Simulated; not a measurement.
**Li3Y: structure types compared**

Which of 3 starting structures gives the lowest energy for Li3Y? Each is relaxed alike.

Computed with an electronic-structure code (DFT PBE, scalar-relativistic, plane waves, PAW, unless a step's input says otherwise).

1 further run of the same task is left out (it didn't finish).

### Step 1. The starting structure

Symmetry: P6_3/mmc, No. 194, hexagonal system. Conventional cell: a = 6.568 Å, b = 6.568 Å, c = 4.993 Å, α = 90.00°, β = 90.00°, γ = 120.00°. Li (site symmetry mm2) has 6 Li at 2.95 to 3.02 Å and 4 Y at 3.25 to 3.29 Å as nearest neighbours. Y (site symmetry -6m2) is surrounded by 12 Li at 3.25 to 3.29 Å.

Structure file:

```
CELL_PARAMETERS angstrom
6.56809 0.00000 0.00000
-3.28405 5.68814 0.00000
0.00000 0.00000 4.99279
ATOMIC_POSITIONS crystal
Li 0.29954 0.14977 0.75000
Li 0.85023 0.14977 0.75000
Li 0.85023 0.70046 0.75000
Li 0.70046 0.85023 0.25000
Li 0.14977 0.85023 0.25000
Li 0.14977 0.29954 0.25000
Y 0.66667 0.33333 0.25000
Y 0.33333 0.66667 0.75000
```

This is candidate A: structure listed in a database for this formula (P6_3/mmc, No. 194).

### Step 2. Probe: one point at the start (candidate A)

Input file input.yaml:

```yaml
crystal:
  lattice:
    - [6.5680938881, 0.0, 0.0]
    - [-3.284046944, 5.6881361615, 0.0]
    - [0.0, 0.0, 4.992786]
  atoms:
    - { symbol: Li, position: [0.299538, 0.149769, 0.75] }
    - { symbol: Li, position: [0.850231, 0.149769, 0.75] }
    - { symbol: Li, position: [0.850231, 0.700462, 0.75] }
    - { symbol: Li, position: [0.700462, 0.850231, 0.25] }
    - { symbol: Li, position: [0.149769, 0.850231, 0.25] }
    - { symbol: Li, position: [0.149769, 0.299538, 0.25] }
    - { symbol: "Y", position: [0.66666667, 0.33333333, 0.25] }
    - { symbol: "Y", position: [0.33333333, 0.66666667, 0.75] }
basis:
  ecutwfc: 420
kpoints:
  mp_grid: { grid: [3, 3, 4] }
hamiltonian:
  xc: pbe
scf:
  occupations: { method: gaussian, width: 0.1 }
  lower_state_search: "off"
output:
  forces: true
  stress: true
  eigenvalues: true
```

On the command line:

```console
$ dft run input.yaml --threads 1 --pin off --max-ram 2560MiB --backend cpu --events-out ev --progress --plain --runs-dir out
```

The log of the run (excerpt; [...] marks lines left out):

```text
[...]
SCF converged after 6 iterations
Free energy (F): -8924.034799 eV
[...]
E sigma→0 (E₀):  -8924.018558 eV
Entropy (-TS):   -0.032483 eV (-4.060 meV/atom)
Fermi energy:    3.891512 eV
[...]
--- Forces (eV/Å), atoms counted from 1 ---
  atom   1  Li     0.00176364     0.00101824     0.00000000
  atom   2  Li    -0.00176364     0.00101824     0.00000000
  atom   3  Li    -0.00000000    -0.00203647     0.00000000
  atom   4  Li    -0.00176364    -0.00101824     0.00000000
  atom   5  Li     0.00176364    -0.00101824     0.00000000
  atom   6  Li     0.00000000     0.00203647     0.00000000
  atom   7  Y      0.00000000     0.00000000     0.00000000
  atom   8  Y      0.00000000    -0.00000000     0.00000000
[...]
--- Stress (GPa, compression-positive) ---
        0.348042       0.000000       0.000000
       -0.000000       0.348042       0.000000
        0.000000       0.000000      -0.063012
  P = ⅓ Tr σ = 0.2110 GPa (2.110 kbar)
--- Band table (eV; the first three rows and the last of 9) ---
  k-point 0: bands = ["-42.0346", "-42.0232", "-42.0232", "-42.0199", "-42.0161", "-42.0161", "-39.6513", "-39.6493", "-19.6005", "-19.6005", "-19.5879", "-19.5799", "-19.5799", "-19.5707", "-0.0239", "3.2375", "3.2990", "3.5038", "3.5038", "3.6855", "3.6855", "4.4243", "4.8034", [...]
[...]
```

Run time: 2.8 s. Hardware: 1 thread of Intel Xeon 6975P-C (Granite Rapids), shared host; peak memory 0.45 GiB.

The probe gives pressure 0.2 GPa, largest force 0.00 eV/Å, gap on this mesh none (metal). By this gap the next run takes a mesh of 6×6×8.

### Step 3. Relaxing cell and atoms (candidate A)

Changes to input.yaml since step 2:

```diff
@@ -17,3 +17,3 @@
 kpoints:
-  mp_grid: { grid: [3, 3, 4] }
+  mp_grid: { grid: [6, 6, 8] }
 hamiltonian:
@@ -22,3 +22,2 @@
   occupations: { method: gaussian, width: 0.1 }
-  lower_state_search: "off"
 output:
@@ -27 +26,6 @@
   eigenvalues: true
+relax:
+  adjacent_minimum: "off"
+  f_tol: 0.01
+  max_steps: 80
+  cell: { stress_tol: 0.05 }
```

On the command line:

```console
$ dft run input.yaml --threads 1 --pin off --max-ram 2560MiB --backend cpu --events-out ev --progress --plain --runs-dir out
```

The log of the run:

```text
Warning: RAYON_NUM_THREADS=1 ignored (pool sized by the plan → 1); use --threads N
Engine: dft, x86_64-unknown-linux-gnu
Pseudopotentials: kind: paw
Pseudopotential: Li, paw, valence charge 3, recommended cutoff 420 eV (normal), Li.paw
Pseudopotential: Y, paw, valence charge 11, recommended cutoff 420 eV (normal), Y.paw
Functional definition: PBE
  parameter kappa = 0.804
  parameter beta = 0.06672455060314922
  exchange = pbe_x(kappa = kappa, mu = beta*pi^2/3)
  correlation = pbe_c(beta = beta)
Crystal: 8 atoms, lattice volume = 186.532 Å³
Basis set: ecut = 420 eV, 3629 PW (Γ), exchange–correlation on 90×90×72 points (8 copies of the dense FFT grid, shifted against one another)
Bands: 28, of which v1, the nominal top of the filled ones, is band 20 counted from 1 (19 counted from 0)
Symmetry: 24 space group operations
Space group: P63/mmc (ITA 194), of the structure as read, at distance tolerance 5.7e-5 Å
k-points: 35 of 288
Non-local potential: Li, projectors of the file, l = 0: 3, l = 1: 2, l = 2: 1
Non-local potential: Y, projectors of the file, l = 0: 3, l = 1: 2, l = 2: 2, l = 3: 1
PAW form: soft (Blöchl's): semilocal exchange-correlation on the pseudo side does not see the compensation charge
PAW one-centre angular grid: Li, 110 points (default); XC on 64 Gauss nodes
PAW one-centre angular grid: Y, 590 points (default); XC on 64 Gauss nodes
Initial density: superposition of atomic densities (neutral atoms: chi_scale 0, normalization atom), corrected by the library's trained network
Initial wavefunctions: pseudopotential atomic-orbital guess
Functional: x = pbe(κ = 0.804, μ = 0.2195149727645171), c = pbe(β = 0.06672455060314922)
SCF iter   1: F=—  HF=-8924.055352 eV  |F-HF|=—  |Δ(HF+E_count)|=         —  Δρ=2.03e-3  dr2=8.61e-3  ethr=1.77e-3  ⟨swp⟩=6.1  Hψ=4365  notcnv=0
preconditioner: auto → Kerker (q_TF=auto, 2.111 Å⁻¹)  [metal: Δε(μ)=0.027 eV  Ē_g=2.413 eV  σ=0.100 eV  W_gap=0.15  n_scr=26 (ndim 8)  ℏωp=9.4 eV  f_vac=0.000  D(μ)=7.76/eV (n_scr^D=58)]
SCF iter   2: F=—  HF=-8924.055519 eV  |F-HF|=—  |Δ(HF+E_count)|=   1.67e-4  Δρ=1.27e-3  dr2=3.63e-3  ethr=2.15e-5  ⟨swp⟩=1.3  Hψ=1289  notcnv=0
SCF iter   3: F=—  HF=-8924.055961 eV  |F-HF|=—  |Δ(HF+E_count)|=   4.42e-4  Δρ=1.99e-4  dr2=1.73e-4  ethr=9.08e-6  ⟨swp⟩=2.0  Hψ=1147  notcnv=0
SCF iter   4: F=—  HF=-8924.055955 eV  |F-HF|=—  |Δ(HF+E_count)|=   5.96e-6  Δρ=7.80e-5  dr2=2.15e-5  ethr=4.33e-7  ⟨swp⟩=1.9  Hψ=1051  notcnv=0
SCF iter   5: F=—  HF=-8924.055886 eV  |F-HF|=—  |Δ(HF+E_count)|=   6.86e-5  Δρ=1.27e-5  dr2=3.89e-7  ethr=5.38e-8  ⟨swp⟩=2.1  Hψ=1091  notcnv=0
SCF iter   6: F=-8924.055886 eV  HF=-8924.055886 eV  |F-HF|=1.57e-8  |Δ(HF+E_count)|=   1.11e-7  Δρ=3.63e-6  dr2=4.84e-8  ethr=2.50e-10  ⟨swp⟩=7.8  Hψ=3995  notcnv=0
SCF 1 converged in 6 iterations: F = -8924.055886 eV  dr2 = 4.84e-8
relax step   1: F+E_penalty+E_count = -8924.05588622 eV  Δ(F+E_penalty+E_count) = +0.000e0 eV  max|allowed force component| = 3.359e-2 eV/Å  Δτ_max = 0.0000 Å  P = +0.079 GPa  Ω = 186.532 Å³  (6 SCF iters, dr2 threshold 1.00e-7 eV, accepted)
Crystal: 8 atoms, lattice volume = 186.904 Å³
Basis set: ecut = 420 eV, 3641 PW (Γ), exchange–correlation on 90×90×72 points (8 copies of the dense FFT grid, shifted against one another)
Initial density: handed on by an earlier stage of this run
Initial wavefunctions: those handed on with the density
iter 1 solved again at ethr=3.83e-5 eV; its pass at ethr=3.10e-3 eV (dr2=1.53e-2 eV) is discarded
SCF iter   1: F=—  HF=-8924.061636 eV  |F-HF|=—  |Δ(HF+E_count)|=         —  Δρ=1.11e-3  dr2=1.52e-2  ethr=3.83e-5  ⟨swp⟩=1.0  Hψ=3869  notcnv=0
preconditioner: auto → Kerker (q_TF=auto, 2.110 Å⁻¹)  [metal: Δε(μ)=0.014 eV  Ē_g=2.390 eV  σ=0.100 eV  W_gap=0.08  n_scr=26 (ndim 8)  ℏωp=9.4 eV  f_vac=0.000  D(μ)=7.91/eV (n_scr^D=70)]
SCF iter   2: F=—  HF=-8924.059550 eV  |F-HF|=—  |Δ(HF+E_count)|=   2.09e-3  Δρ=6.48e-4  dr2=5.35e-3  ethr=3.79e-5  ⟨swp⟩=1.2  Hψ=988  notcnv=0
SCF iter   3: F=—  HF=-8924.058421 eV  |F-HF|=—  |Δ(HF+E_count)|=   1.13e-3  Δρ=9.85e-5  dr2=5.23e-5  ethr=1.34e-5  ⟨swp⟩=2.0  Hψ=1135  notcnv=0
SCF iter   4: F=—  HF=-8924.058352 eV  |F-HF|=—  |Δ(HF+E_count)|=   6.94e-5  Δρ=2.68e-5  dr2=2.90e-6  ethr=1.31e-7  ⟨swp⟩=2.1  Hψ=1244  notcnv=0
SCF iter   5: F=—  HF=-8924.058351 eV  |F-HF|=—  |Δ(HF+E_count)|=   3.67e-7  Δρ=7.63e-6  dr2=2.09e-7  ethr=7.26e-9  ⟨swp⟩=2.0  Hψ=1111  notcnv=0
SCF iter   6: F=-8924.058351 eV  HF=-8924.058351 eV  |F-HF|=1.30e-9  |Δ(HF+E_count)|=   7.85e-9  Δρ=1.82e-6  dr2=1.05e-8  ethr=1.76e-10  ⟨swp⟩=5.1  Hψ=3397  notcnv=0
SCF 2 converged in 6 iterations: F = -8924.058351 eV  dr2 = 1.05e-8
relax step   2: F+E_penalty+E_count = -8924.05835128 eV  Δ(F+E_penalty+E_count) = -2.465e-3 eV  max|allowed force component| = 2.357e-3 eV/Å  Δτ_max = 0.0201 Å  P = +0.067 GPa  Ω = 186.904 Å³  energy of the carried Pulay correction = -5.026e-6 eV  (6 SCF iters, dr2 threshold 7.05e-8 eV, accepted)
Crystal: 8 atoms, lattice volume = 187.560 Å³
iter 1 solved again at ethr=1.67e-6 eV; its pass at ethr=3.10e-3 eV (dr2=6.68e-4 eV) is discarded
SCF iter   1: F=—  HF=-8924.058933 eV  |F-HF|=—  |Δ(HF+E_count)|=         —  Δρ=2.28e-4  dr2=6.30e-4  ethr=1.67e-6  ⟨swp⟩=2.0  Hψ=4223  notcnv=0
preconditioner: auto → Kerker (q_TF=auto, 2.109 Å⁻¹)  [metal: Δε(μ)=0.020 eV  Ē_g=2.391 eV  σ=0.100 eV  W_gap=0.11  n_scr=26 (ndim 8)  ℏωp=9.4 eV  f_vac=0.000  D(μ)=7.94/eV (n_scr^D=70)]
SCF iter   2: F=—  HF=-8924.058844 eV  |F-HF|=—  |Δ(HF+E_count)|=   8.84e-5  Δρ=1.23e-4  dr2=1.87e-4  ethr=1.58e-6  ⟨swp⟩=1.4  Hψ=999  notcnv=0
SCF iter   3: F=—  HF=-8924.058804 eV  |F-HF|=—  |Δ(HF+E_count)|=   4.00e-5  Δρ=2.95e-5  dr2=7.51e-6  ethr=4.68e-7  ⟨swp⟩=2.0  Hψ=1072  notcnv=0
SCF iter   4: F=—  HF=-8924.058743 eV  |F-HF|=—  |Δ(HF+E_count)|=   6.13e-5  Δρ=9.13e-6  dr2=3.36e-7  ethr=1.88e-8  ⟨swp⟩=2.0  Hψ=1085  notcnv=0
SCF iter   5: F=—  HF=-8924.058743 eV  |F-HF|=—  |Δ(HF+E_count)|=   5.76e-8  Δρ=3.56e-6  dr2=6.93e-8  ethr=1.42e-10  ⟨swp⟩=4.6  Hψ=2933  notcnv=0
SCF iter   6: F=-8924.058743 eV  HF=-8924.058743 eV  |F-HF|=4.78e-10  |Δ(HF+E_count)|=   1.23e-8  Δρ=6.44e-7  dr2=1.24e-9  ethr=1.42e-10  ⟨swp⟩=3.5  Hψ=2456  notcnv=0
SCF 3 converged in 6 iterations: F = -8924.058743 eV  dr2 = 1.24e-9
relax step   3: F+E_penalty+E_count = -8924.05874304 eV  Δ(F+E_penalty+E_count) = -3.918e-4 eV  max|allowed force component| = 3.303e-4 eV/Å  Δτ_max = 0.0043 Å  P = -0.006 GPa  Ω = 187.560 Å³  energy of the carried Pulay correction = -1.386e-5 eV  (6 SCF iters, dr2 threshold 5.68e-8 eV, accepted)
Initial wavefunctions: pseudopotential atomic-orbital guess (no wavefunctions were taken with the density)
iter 1 solved again at ethr=4.66e-8 eV; its pass at ethr=3.10e-3 eV (dr2=1.87e-5 eV) is discarded
SCF iter   1: F=—  HF=-8924.058810 eV  |F-HF|=—  |Δ(HF+E_count)|=         —  Δρ=1.62e-5  dr2=1.22e-8  ethr=4.66e-8  ⟨swp⟩=3.4  Hψ=6836  notcnv=0
preconditioner: auto → Kerker (q_TF=auto, 2.109 Å⁻¹)  [metal: Δε(μ)=0.020 eV  Ē_g=2.393 eV  σ=0.100 eV  W_gap=0.11  n_scr=26 (ndim 8)  ℏωp=9.4 eV  f_vac=0.000  D(μ)=7.93/eV (n_scr^D=70)]
SCF iter   2: F=—  HF=-8924.058755 eV  |F-HF|=—  |Δ(HF+E_count)|=   5.51e-5  Δρ=8.16e-6  dr2=3.23e-9  ethr=3.05e-11  ⟨swp⟩=2.3  Hψ=1734  notcnv=0
SCF iter   3: F=—  HF=-8924.058756 eV  |F-HF|=—  |Δ(HF+E_count)|=   6.38e-7  Δρ=3.53e-7  dr2=9.80e-11  ethr=8.08e-12  ⟨swp⟩=2.1  Hψ=1290  notcnv=0
SCF iter   4: F=-8924.058756 eV  HF=-8924.058756 eV  |F-HF|=6.18e-11  |Δ(HF+E_count)|=  5.35e-10  Δρ=1.52e-7  dr2=3.33e-11  ethr=1.00e-12  ⟨swp⟩=4.2  Hψ=3143  notcnv=0
SCF 4 converged in 4 iterations: F = -8924.058756 eV  dr2 = 3.33e-11
relax step   4: F+E_penalty+E_count = -8924.05875579 eV  Δ(F+E_penalty+E_count) = -1.275e-5 eV  max|allowed force component| = 3.326e-4 eV/Å  Δτ_max = 0.0000 Å  P = -0.006 GPa  Ω = 187.560 Å³  stress off target by 3.45e-2 GPa  SCF on the basis re-selected at this cell (its energy is not comparable with the rows above)  (4 SCF iters)
basis re-selected at this cell: Δ(F+E_penalty+E_count) = -1.275e-5 eV, ΔP = -0.000 GPa vs the last step (what re-selecting the basis moved, of the pressure what is left beyond the Pulay correction that the steps carried, after the strain that the cell walked since its last selection, with what the two solves' SCF thresholds leave and, on support functions, any second-order correction that the steps lacked; it is no measure of the basis error at this ecutwfc). This SCF's stress stands 3.45e-2 GPa from its target on what of the cell is left free (relax.cell.stress_tol is 5.00e-2 GPa) and its largest allowed force component is 3.33e-4 eV/Å (relax.f_tol is 1.00e-2 eV/Å): within both
SCF converged after 4 iterations
Free energy (F): -8924.058756 eV
Harris-Foulkes:  -8924.058756 eV  (|F-HF|=6.18e-11)
Internal energy: -8924.019095 eV  (E = F + TS)
E sigma→0 (E₀):  -8924.038925 eV
Entropy (-TS):   -0.039661 eV (-4.958 meV/atom)
Fermi energy:    3.892188 eV
--- Per-component energies (eV) ---
  E_band       = -866.517347
  E_kinetic    = 732.967577
  E_local      = -2294.406671  (includes V_loc(G=0)·N_el)
  E_nonlocal   = -99.739837
  E_hartree    = 724.362986
  E_xc         = -404.444319
  E_vxc        = -472.277709  (∫ρ·V_xc dr)
  E_paw        = -5776.579697  (= ΣΔE_a)
  E_vpaw       = -181.786751  (= ΣTr[D̂ρ^β])
  E_aug_tail   = 0.000056  (compensation charges beyond the density's cutoff)
  E_ewald      = -1806.179190
  E_smearing   = -0.039661  (= −TS)
  E_closure    = 0.000000  (closes the sum)
  Σ components = -8924.058756   (vs F -8924.058756, Δ=0.00e0)
--- Forces (eV/Å), atoms counted from 1 ---
  atom   1  Li    -0.00028801    -0.00016628     0.00000000
  atom   2  Li     0.00028801    -0.00016628     0.00000000
  atom   3  Li     0.00000000     0.00033257     0.00000000
  atom   4  Li     0.00028801     0.00016628     0.00000000
  atom   5  Li    -0.00028801     0.00016628     0.00000000
  atom   6  Li    -0.00000000    -0.00033257     0.00000000
  atom   7  Y     -0.00000000     0.00000000     0.00000000
  atom   8  Y      0.00000000    -0.00000000     0.00000000
  max |Σ_I F_I| component: 1.23e-18 eV/Å
--- Stress (GPa, compression-positive) ---
       -0.025852       0.000000       0.000000
        0.000000      -0.025852       0.000000
        0.000000       0.000000       0.034529
  P = ⅓ Tr σ = -0.0057 GPa (-0.057 kbar)
--- Band table (eV; the first three rows and the last of 35) ---
  k-point 0: bands = ["-42.1062", "-42.0960", "-42.0960", "-42.0929", "-42.0896", "-42.0896", "-39.6229", "-39.6210", "-19.5756", "-19.5756", "-19.5654", "-19.5553", "-19.5553", "-19.5482", "-0.0463", "3.2153", "3.2722", "3.5010", "3.5010", "3.6623", "3.6623", "4.3672", "4.7789", "4.7789", "5.4121", "5.4473", "5.4473", "5.8583"]
  k-point 1: bands = ["-42.1057", "-42.0958", "-42.0958", "-42.0934", "-42.0899", "-42.0899", "-39.6228", "-39.6211", "-19.5748", "-19.5748", "-19.5657", "-19.5560", "-19.5560", "-19.5498", "0.0427", "3.2761", "3.3207", "3.5357", "3.5357", "3.6605", "3.6605", "3.9114", "4.6857", "4.6857", "5.3040", "5.3040", "5.9591", "5.9591"]
  k-point 2: bands = ["-42.1043", "-42.0951", "-42.0951", "-42.0948", "-42.0906", "-42.0906", "-39.6226", "-39.6212", "-19.5725", "-19.5725", "-19.5662", "-19.5581", "-19.5581", "-19.5541", "0.3048", "2.7337", "3.6314", "3.6314", "3.6326", "3.6662", "3.6662", "3.9747", "4.4820", "4.4820", "4.9989", "4.9989", "6.1853", "6.1853"]
  k-point 34: bands = ["-42.0988", "-42.0988", "-42.0935", "-42.0935", "-42.0928", "-42.0928", "-39.6219", "-39.6219", "-19.5763", "-19.5763", "-19.5649", "-19.5649", "-19.5520", "-19.5520", "2.0522", "2.0522", "2.4484", "2.4484", "3.0184", "3.0184", "4.2479", "4.2479", "4.4123", "4.4123", "5.7660", "5.7660", "5.9847", "5.9847"]
--- Relaxed structure (3 steps of the walk, 3 accepted, 1 SCFs on fresh bases) ---
  F+E_penalty+E_count = -8924.05875579 eV   max|allowed force component| = 3.326e-4 eV/Å   (the final SCF, on the basis selected at the relaxed cell)
  cell:  # Å, volume = 187.5601 Å³
    - [6.567832096923869, -2.8866455399141127e-11, 0.0]
    - [-3.2839160484369354, 5.687909443741323, 0.0]
    - [0.0, 0.0, 5.020716618098072]
  atoms:
    - { symbol: Li, position: [0.30383773782479595, 0.15191886891239795, 0.7500000000000001] }
    - { symbol: Li, position: [0.8480811310876022, 0.15191886891239795, 0.7500000000000001] }
    - { symbol: Li, position: [0.848081131087602, 0.696162262175204, 0.7500000000000001] }
    - { symbol: Li, position: [0.6961622621752042, 0.848081131087602, 0.25] }
    - { symbol: Li, position: [0.15191886891239798, 0.8480811310876019, 0.25] }
    - { symbol: Li, position: [0.15191886891239798, 0.3038377378247959, 0.25] }
    - { symbol: Y, position: [0.6666666666666666, 0.33333333333333326, 0.25] }
    - { symbol: Y, position: [0.3333333333333333, 0.6666666666666665, 0.7500000000000001] }
```

Run time: 22 s. Hardware: 1 thread of Intel Xeon 6975P-C (Granite Rapids), shared host; peak memory 0.55 GiB.

Relaxation path:

```csv
step,E - E(step 1) (eV/cell),largest force component (eV/Å),pressure (GPa),volume (Å³)
1,0.0000,0.0336,0.08,186.53
2,-0.0025,0.0024,0.07,186.90
3,-0.0029,0.0003,-0.01,187.56
4,-0.0029,0.0003,-0.01,187.56
```

Step 1 is the start. Step 4 repeats the geometry before it on a plane-wave basis chosen anew for that cell, so its energy need not be comparable with the rows above.

|  | before | after | change |
| --- | --- | --- | --- |
| a (Å) | 6.568 | 6.568 | 0.0 % |
| b (Å) | 6.568 | 6.568 | 0.0 % |
| c (Å) | 4.993 | 5.021 | +0.6 % |
| volume (Å³/atom) | 23.32 | 23.45 | +0.6 % |
| shortest distance (Å) | 2.951 | 2.993 | +1.4 % |
| space group (0.01 Å) | P6_3/mmc | P6_3/mmc | same |

The run keeps the 24 symmetry operations of the start, so it could not have lowered the symmetry.

### Step 4. Variant: xc_grid 4

Input file input.yaml:

```yaml
crystal:
  lattice:
    - [6.5678320969, 0.0, 0.0]
    - [-3.2839160484, 5.6879094437, 0.0]
    - [0.0, 0.0, 5.0207166181]
  atoms:
    - { symbol: Li, position: [0.3038377378, 0.1519188689, 0.75] }
    - { symbol: Li, position: [0.8480811311, 0.1519188689, 0.75] }
    - { symbol: Li, position: [0.8480811311, 0.6961622622, 0.75] }
    - { symbol: Li, position: [0.6961622622, 0.8480811311, 0.25] }
    - { symbol: Li, position: [0.1519188689, 0.8480811311, 0.25] }
    - { symbol: Li, position: [0.1519188689, 0.3038377378, 0.25] }
    - { symbol: "Y", position: [0.6666666667, 0.3333333333, 0.25] }
    - { symbol: "Y", position: [0.3333333333, 0.6666666667, 0.75] }
basis:
  ecutwfc: 420
  xc_grid: 4
kpoints:
  mp_grid: { grid: [6, 6, 8] }
hamiltonian:
  xc: pbe
scf:
  occupations: { method: gaussian, width: 0.1 }
output:
  forces: true
  eigenvalues: true
  stress: true
```

On the command line:

```console
$ dft run input.yaml --threads 1 --pin off --max-ram 2560MiB --backend cpu --events-out ev --progress --plain --runs-dir out
```

The log of the run (excerpt; [...] marks lines left out):

```text
Warning: RAYON_NUM_THREADS=1 ignored (pool sized by the plan → 1); use --threads N
[...]
[... 4 set-up lines as earlier in the session ...]
[...]
Crystal: 8 atoms, lattice volume = 187.560 Å³
[...]
  atom   5  Li    -0.00032454     0.00018737     0.00000000
  atom   6  Li    -0.00000000    -0.00037474     0.00000000
  atom   7  Y     -0.00000000     0.00000000    -0.00000000
  atom   8  Y      0.00000000    -0.00000000     0.00000000
[...]
--- Stress (GPa, compression-positive) ---
       -0.025821       0.000000       0.000000
        0.000000      -0.025821      -0.000000
        0.000000      -0.000000       0.034594
  P = ⅓ Tr σ = -0.0057 GPa (-0.057 kbar)
--- Band table (eV; the first three rows and the last of 35) ---
[...]
```

Run time: 5.7 s. Hardware: 1 thread of Intel Xeon 6975P-C (Granite Rapids), shared host; peak memory 0.69 GiB.

| run | ending | energy change | pressure (GPa) | gap (eV) | force (eV/Å) | cycles | time |
| --- | --- | --- | --- | --- | --- | --- | --- |
| step 3 | converged | 0 | 0.0 | 0.00 | 0.00 | - | 22 s |
| variant | converged | 0.0 meV/atom | 0.0 | 0.00 | 0.00 | 6 | 5.7 s |

Changing the numerical grids hardly moves the energy: 0.0 meV/atom.

### Step 5. Candidate B: Cu3Au (L1_2) type (Pm-3m, No. 221)

The structure is cubic, space group Pm-3m (No. 221). The conventional cell has a = 4.519 Å, b = 4.519 Å, c = 4.519 Å, α = 90.00°, β = 90.00°, γ = 90.00°. Li (site symmetry 4/mmm) has 8 Li at 3.20 Å and 4 Y at 3.20 Å as nearest neighbours. Y (site symmetry m-3m) is surrounded by 12 Li at 3.20 Å.

```
CELL_PARAMETERS angstrom
4.51920 0.00000 0.00000
0.00000 4.51920 0.00000
0.00000 0.00000 4.51920
ATOMIC_POSITIONS crystal
Li 0.00000 0.50000 0.50000
Li 0.50000 0.00000 0.50000
Li 0.50000 0.50000 0.00000
Y 0.00000 0.00000 0.00000
```

### Step 6. Quick check of gap, pressure and forces (candidate B)

Input file input.yaml:

```yaml
crystal:
  lattice:
    - [4.5192020928, 0.0, 0.0]
    - [0.0, 4.5192020928, 0.0]
    - [0.0, 0.0, 4.5192020928]
  atoms:
    - { symbol: Li, position: [0.0, 0.5, 0.5] }
    - { symbol: Li, position: [0.5, 0.0, 0.5] }
    - { symbol: Li, position: [0.5, 0.5, 0.0] }
    - { symbol: "Y", position: [0.0, 0.0, 0.0] }
basis:
  ecutwfc: 420
kpoints:
  mp_grid: { grid: [4, 4, 4] }
hamiltonian:
  xc: pbe
scf:
  occupations: { method: gaussian, width: 0.1 }
  lower_state_search: "off"
output:
  forces: true
  stress: true
  eigenvalues: true
```

On the command line:

```console
$ dft run input.yaml --threads 1 --pin off --max-ram 2560MiB --backend cpu --events-out ev --progress --plain --runs-dir out
```

The log of the run (excerpt; [...] marks lines left out):

```text
Warning: RAYON_NUM_THREADS=1 ignored (pool sized by the plan → 1); use --threads N
[...]
[... 4 set-up lines as earlier in the session ...]
[...]
Crystal: 4 atoms, lattice volume = 92.297 Å³
[...]
  atom   4  Y     -0.00000000     0.00000000     0.00000000
[...]
--- Stress (GPa, compression-positive) ---
        1.427204      -0.000000       0.000000
       -0.000000       1.427204       0.000000
        0.000000       0.000000       1.427204
  P = ⅓ Tr σ = 1.4272 GPa (14.272 kbar)
--- Band table (eV; the first three rows and the last of 10) ---
  k-point 0: bands = ["-42.0397", "-42.0281", "-42.0281", "-39.4074", "-19.3564", "-19.3564", "-19.3564", "0.0276", "4.0200", "4.0200", "5.6691", "5.6691", "5.6691", "6.1300"]
[...]
```

Run time: 0.62 s. Hardware: 1 thread of Intel Xeon 6975P-C (Granite Rapids), shared host; peak memory 0.36 GiB.

From the probe: pressure 1.4 GPa, largest force 0.00 eV/Å, gap on this mesh none (metal). The gap decides the next run's mesh: 10×10×10 points.

(Continued in part 2 of 3.)
